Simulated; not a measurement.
# Ti3NbAl2C2: a trial structure relaxed

Aim: relax Ti3NbAl2C2 from this start, structure listed in a database for this formula (P3m1, No. 156), and see where it ends.

Method: DFT PBE, scalar-relativistic, plane waves, PAW.

### 1 Starting point

The structure is trigonal, space group P3m1 (No. 156). The conventional cell has a = 3.068 Å, b = 3.068 Å, c = 13.861 Å, α = 90.00°, β = 90.00°, γ = 120.00°. Around Ti (site symmetry 3m) lie 3 C at 2.10 Å. Ti (site symmetry 3m) has 3 C at 2.11 Å in its first shell of neighbours. Ti (site symmetry 3m) has 3 C at 2.12 Å in its first shell of neighbours. Al (site symmetry 3m) has 6 Ti at 2.89 to 2.90 Å and 6 Al at 3.07 Å in its first shell of neighbours. Al (site symmetry 3m) has 3 Ti at 2.88 Å and 3 Nb at 2.88 Å and 6 Al at 3.07 Å in its first shell of neighbours. Nb (site symmetry 3m) is surrounded by 3 C at 2.20 Å. C (site symmetry 3m) has 3 Ti at 2.10 Å and 3 Nb at 2.20 Å in its first shell of neighbours. C (site symmetry 3m) has 6 Ti at 2.11 to 2.12 Å in its first shell of neighbours.

Coordinates:

```xyz
8
Lattice="3.0679 0.0000 0.0000 -1.5339 2.6569 0.0000 0.0000 0.0000 13.8613" Properties=species:S:1:pos:R:3 pbc="T T T"
Ti    1.5339    0.8856    8.1265
Ti    1.5339    0.8856   12.7033
Ti    0.0000    0.0000    1.1520
Al    0.0000    0.0000   10.4171
Al    1.5339    0.8856    3.4226
Nb    0.0000    0.0000    5.6988
C     0.0000    1.7712    6.9980
C     0.0000    1.7712   13.8573
```

### 2 A first look at the start

Contents of input.yaml:

```yaml
crystal:
  lattice:
    - [3.0678902806, 0.0, 0.0]
    - [-1.5339451403, 2.656870919, 0.0]
    - [0.0, 0.0, 13.861284]
  atoms:
    - { symbol: Ti, position: [0.66666667, 0.33333333, 0.586275] }
    - { symbol: Ti, position: [0.66666667, 0.33333333, 0.916459] }
    - { symbol: Ti, position: [0.0, 0.0, 0.08311] }
    - { symbol: Al, position: [0.0, 0.0, 0.751528] }
    - { symbol: Al, position: [0.66666667, 0.33333333, 0.246919] }
    - { symbol: Nb, position: [0.0, 0.0, 0.411132] }
    - { symbol: C, position: [0.33333333, 0.66666667, 0.504862] }
    - { symbol: C, position: [0.33333333, 0.66666667, 0.999716] }
basis:
  ecutwfc: 420
kpoints:
  mp_grid: { grid: [6, 6, 2] }
hamiltonian:
  xc: pbe
scf:
  occupations: { method: gaussian, width: 0.1 }
  lower_state_search: "off"
output:
  forces: true
  stress: true
  eigenvalues: true
```

On the command line:

```bash
$ dft run input.yaml --threads 1 --pin off --max-ram 2560MiB --backend cpu --events-out ev --progress --plain --runs-dir out
```

Log, shortened:

```text
[...]
SCF converged after 7 iterations
Free energy (F): -13633.690729 eV
[...]
E sigma→0 (E₀):  -13633.685305 eV
Entropy (-TS):   -0.010849 eV (-1.356 meV/atom)
Fermi energy:    12.299723 eV
[...]
--- Forces (eV/Å), atoms counted from 1 ---
  atom   1  Ti     0.00000000     0.00000000    -0.16977268
  atom   2  Ti     0.00000000     0.00000000     0.10727858
  atom   3  Ti    -0.00000000    -0.00000000    -0.06746876
  atom   4  Al     0.00000000    -0.00000000     0.02828061
  atom   5  Al     0.00000000     0.00000000    -0.04739246
  atom   6  Nb     0.00000000    -0.00000000     0.31687105
  atom   7  C     -0.00000000    -0.00000000    -0.09477512
  atom   8  C     -0.00000000     0.00000000    -0.07302297
[...]
--- Stress (GPa, compression-positive) ---
       -0.023312       0.000000       0.000000
        0.000000      -0.023312       0.000000
        0.000000       0.000000      -0.413883
  P = ⅓ Tr σ = -0.1535 GPa (-1.535 kbar)
--- Band table (eV; the first three rows and the last of 14) ---
[...]
```

Wall time 6.3 s (1 thread of Arm Neoverse V1, shared host); peak memory 0.36 GiB.

From the probe: pressure -0.2 GPa, largest force 0.32 eV/Å, gap on this mesh none (metal). By this gap the next run takes a mesh of 12×12×4.

### 3 Full relaxation

Edit input.yaml of step 2 so:

```diff
@@ -17,3 +17,3 @@
 kpoints:
-  mp_grid: { grid: [6, 6, 2] }
+  mp_grid: { grid: [12, 12, 4] }
 hamiltonian:
@@ -22,3 +22,2 @@
   occupations: { method: gaussian, width: 0.1 }
-  lower_state_search: "off"
 output:
@@ -27 +26,6 @@
   eigenvalues: true
+relax:
+  adjacent_minimum: "off"
+  f_tol: 0.01
+  max_steps: 80
+  cell: { stress_tol: 0.05 }
```

On the command line:

```bash
$ dft run input.yaml --threads 1 --pin off --max-ram 2560MiB --backend cpu --events-out ev --progress --plain --runs-dir out
```

Log, shortened:

```text
Warning: RAYON_NUM_THREADS=1 ignored (pool sized by the plan → 1); use --threads N
[...]
Pseudopotentials: kind: paw
Pseudopotential: Ti, paw, valence charge 12, recommended cutoff 420 eV (normal), Ti.paw
Pseudopotential: Al, paw, valence charge 3, recommended cutoff 420 eV (normal), Al.paw
Pseudopotential: Nb, paw, valence charge 13, recommended cutoff 420 eV (normal), Nb.paw
Pseudopotential: C, paw, valence charge 4, recommended cutoff 420 eV (normal), C.paw
Functional definition: PBE
[...]
Crystal: 8 atoms, lattice volume = 112.983 Å³
Basis set: ecut = 420 eV, 2207 PW (Γ), exchange–correlation on 48×48×192 points (8 copies of the dense FFT grid, shifted against one another)
Bands: 40, of which v1, the nominal top of the filled ones, is band 32 counted from 1 (31 counted from 0)
Symmetry: 6 space group operations
Space group: P3m1 (ITA 156), of the structure as read, at distance tolerance 4.8e-5 Å
[...]
  cell:  # Å, volume = 113.0568 Å³
    - [3.07025002069233, -3.0579225447221006e-34, -1.3198595836839516e-20]
    - [-1.535125010346165, 2.6589145138892563, 6.5992979184195465e-21]
    - [-5.963364676153318e-20, -1.4725659908477743e-33, 13.849010870347715]
  atoms:
    - { symbol: Ti, position: [0.6666666666666666, 0.3333333333333334, 0.5863881820147309] }
    - { symbol: Ti, position: [0.6666666666666666, 0.3333333333333334, 0.9166925108209567] }
    - { symbol: Ti, position: [-2.957209822398083e-17, 1.8503717111551804e-17, 0.08262078914614888] }
    - { symbol: Al, position: [-2.941863523020547e-17, 1.8503717111551804e-17, 0.7519565954851587] }
    - { symbol: Al, position: [0.6666666666666666, 0.3333333333333334, 0.24658251953710097] }
    - { symbol: Nb, position: [-2.938100525689468e-17, 1.8503717111551804e-17, 0.41178564666650086] }
    - { symbol: C, position: [0.33333333333333337, 0.6666666666666669, 0.5045927044421517] }
    - { symbol: C, position: [0.33333333333333337, 0.6666666666666669, 0.9993820518872508] }
```

Run time: 2.9 min. Hardware: 1 thread of Arm Neoverse V1, shared host; peak memory 0.53 GiB.

The steps of the relaxation:

| step | E - E(step 1) (eV/cell) | largest force component (eV/Å) | pressure (GPa) | volume (Å³) |
| --- | --- | --- | --- | --- |
| 1 | 0.0000 | 0.2117 | -0.14 | 112.98 |
| 2 | 0.0009 | 0.1612 | -0.28 | 113.40 |
| 3 | -0.0020 | 0.0513 | 0.00 | 113.06 |
| 4 | -0.0021 | 0.0022 | 0.00 | 113.06 |
| 5 | -0.0021 | 0.0022 | 0.00 | 113.06 |

Step 1 is the start. Step 5 repeats the geometry before it on a plane-wave basis chosen anew for that cell, so its energy need not be comparable with the rows above. Step 2 was tried and not accepted.

|  | before | after | change |
| --- | --- | --- | --- |
| a (Å) | 3.068 | 3.070 | +0.1 % |
| b (Å) | 3.068 | 3.070 | +0.1 % |
| c (Å) | 13.861 | 13.849 | -0.1 % |
| volume (Å³/atom) | 14.12 | 14.13 | +0.1 % |
| shortest distance (Å) | 2.100 | 2.104 | +0.2 % |
| space group (0.01 Å) | P3m1 | P3m1 | same |

The run keeps the 6 symmetry operations of the start, so it could not have lowered the symmetry.

### 4 Changing settings: ecutwfc 250 eV

Contents of input.yaml:

```yaml
crystal:
  lattice:
    - [3.0702500207, 0.0, 0.0]
    - [-1.5351250103, 2.6589145139, 0.0]
    - [0.0, 0.0, 13.8490108703]
  atoms:
    - { symbol: Ti, position: [0.6666666667, 0.3333333333, 0.586388182] }
    - { symbol: Ti, position: [0.6666666667, 0.3333333333, 0.9166925108] }
    - { symbol: Ti, position: [0.0, 0.0, 0.0826207891] }
    - { symbol: Al, position: [0.0, 0.0, 0.7519565955] }
    - { symbol: Al, position: [0.6666666667, 0.3333333333, 0.2465825195] }
    - { symbol: Nb, position: [0.0, 0.0, 0.4117856467] }
    - { symbol: C, position: [0.3333333333, 0.6666666667, 0.5045927044] }
    - { symbol: C, position: [0.3333333333, 0.6666666667, 0.9993820519] }
basis:
  ecutwfc: "250 eV"
kpoints:
  mp_grid: { grid: [12, 12, 4] }
hamiltonian:
  xc: pbe
scf:
  occupations: { method: gaussian, width: 0.1 }
output:
  forces: true
  eigenvalues: true
  stress: true
```

On the command line:

```bash
$ dft run input.yaml --threads 1 --pin off --max-ram 2560MiB --backend cpu --events-out ev --progress --plain --runs-dir out
```

Log, shortened:

```text
Warning: basis.ecutwfc = 250 eV is below the records' recommended 420 eV, and the density's cutoff is lower with it unless basis.ecutrho_ratio is high enough to keep the records' density cutoff: compare with a run at a higher cutoff
Warning: RAYON_NUM_THREADS=1 ignored (pool sized by the plan → 1); use --threads N
[...]
[... 6 set-up lines as earlier in the session ...]
[...]
Crystal: 8 atoms, lattice volume = 113.057 Å³
Basis set: ecut = 250 eV, 983 PW (Γ), exchange–correlation on 32×32×144 points (8 copies of the dense FFT grid, shifted against one another)
[...]
SCF iter   8: F=-13628.997692 eV  HF=-13628.997692 eV  |F-HF|=2.77e-8  |Δ(HF+E_count)|=   8.98e-8  Δρ=5.88e-6  dr2=5.72e-8  ethr=1.59e-10  ⟨swp⟩=10.0  Hψ=11074  notcnv=0
[...]
SCF converged after 8 iterations
Free energy (F): -13628.997692 eV
[...]
E sigma→0 (E₀):  -13628.989600 eV
Entropy (-TS):   -0.016182 eV (-2.023 meV/atom)
Fermi energy:    12.195178 eV
[...]
--- Forces (eV/Å), atoms counted from 1 ---
  atom   1  Ti    -0.00000000    -0.00000000    -0.36185659
  atom   2  Ti    -0.00000000    -0.00000000     0.42416605
  atom   3  Ti     0.00000000     0.00000000    -0.43335628
  atom   4  Al     0.00000000     0.00000000    -0.01020023
  atom   5  Al    -0.00000000    -0.00000000     0.01666757
  atom   6  Nb     0.00000000     0.00000000     0.26342466
  atom   7  C      0.00000000     0.00000000     0.11612290
  atom   8  C     -0.00000000    -0.00000000    -0.01498899
[...]
--- Stress (GPa, compression-positive) ---
       -1.876605      -0.000000       0.000000
        0.000000      -1.876605       0.000000
        0.000000       0.000000      -1.218869
  P = ⅓ Tr σ = -1.6574 GPa (-16.574 kbar)
--- Band table (eV; the first three rows and the last of 69) ---
[...]
```

It took 15 s on 1 thread of Arm Neoverse V1, shared host; peak memory 0.38 GiB.

```csv
run,ending,energy change,pressure (GPa),gap (eV),force (eV/Å),cycles,time
step 3,converged,0,0.0,0.00,0.00,-,2.9 min
variant,converged,+582.7 meV/atom,-1.7,0.00,0.43,8,15 s
```

Changing the cutoff moves the energy by +582.7 meV/atom, and the pressure goes from 0.0 to -1.7 GPa and the largest force goes from 0.00 to 0.43 eV/Å. The lower cutoff gives the higher energy: the smaller basis describes the state less well. The log warns that the cutoff is under what these potentials recommend, so the shift is basis error. The variant is not converged in its settings.

### 5 Results

Formation energies count from the elements, computed with the same settings in runs not shown here.

```
                          quantity                                                                        value
                              cell  a = 3.070 Å, b = 3.070 Å, c = 13.849 Å, α = 90.00°, β = 90.00°, γ = 120.00°
                       space group                                                               P3m1 (No. 156)
                            volume                                                                14.13 Å³/atom
                   gap on the mesh                                                                 none (metal)
formation energy from the elements                                                               -0.684 eV/atom
```

**Reading.** The space group stayed P3m1, and from the first guess the volume went from 14.12 to 14.13 Å³/atom. With -0.68 eV/atom it lies under the elements, which doesn't yet make it stable against other compounds of them.
